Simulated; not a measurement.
The system is Cu3O2.

```xyz
5
Lattice="-2.0230 2.0230 3.6736 2.0230 -2.0230 3.6736 2.0230 2.0230 -3.6736" Properties=species:S:1:pos:R:3 pbc="T T T"
Cu    0.0000    0.0000    0.0000
Cu    0.0000    2.0230    1.8368
Cu    2.0230    0.0000    1.8368
O     0.0000    2.0230    0.0000
O     2.0230    0.0000    0.0000
```

The cell comes from a database or a generator and needn't be the stable form of this composition.

| Quantity | Value |
| --- | --- |
| Program | unnamed code |
| Task | relaxation of cell and atoms |
| Functional | LDA |
| Potentials or basis | built-in PAW |
| Cutoff | 420 eV (not typed: the program's choice for these potentials) |
| k mesh | 9 × 9 × 9 |
| Occupations | fermi-dirac, width 0.05 eV |
| Spin | no spin polarisation |

At the start: volume 12.03 Å³/atom.

Problem. Where does the relaxation end?

Solution. It ends after 8 steps and the volume is 10.98 Å³/atom (-8.7 %); space group I4/mmm (No. 139, to 0.05 Å).

Step by step:
```csv
step,energy change (eV),largest force (eV/Å),volume (Å³)
1,0.0000,0.0000,60.14
2,-0.1515,0.0000,57.57
3,-0.2135,0.0000,54.62
4,-0.2131,0.0000,55.07
5,-0.2131,0.0000,55.07
6,-0.1986,0.0000,55.07
7,-0.1996,0.0000,54.90
8,-0.1989,0.0000,54.90
```

Final structure:
```
Cu O
1.0
    -1.95506    1.95506    3.59084
     1.95506   -1.95506    3.59084
     1.95506    1.95506   -3.59084
Cu O
3 2
Cartesian
  0.0000 0.0000 0.0000
  0.0000 1.9551 1.7954
  1.9551 0.0000 1.7954
  0.0000 1.9551 0.0000
  1.9551 0.0000 0.0000
```

Caveat: the plane-wave basis is chosen anew once the cell has moved, so the energies of steps on either side of that aren't comparable; the pressure holds a Pulay correction of +0.7 GPa for the finite cutoff; an odd number of electrons without spin polarisation forces a metal; a magnetic or distorted state may lie lower; the run has no spin polarisation; the PAW data sets come from PBE, with cores solved anew for the run's functional, which leaves a small shift of forces and pressure.

Cost: the LDA cell relaxation behind this (5 atoms in its input) needed 58 s of wall time on 2 threads of Arm Neoverse V1, with a peak memory of 0.44 GiB. Launch command: `dft run input.yaml --threads 2 --pin off --max-ram 5632MiB --backend cpu --events-out ev --progress --plain --runs-dir out`. The host was shared, so the time is rough. The program was a development build.
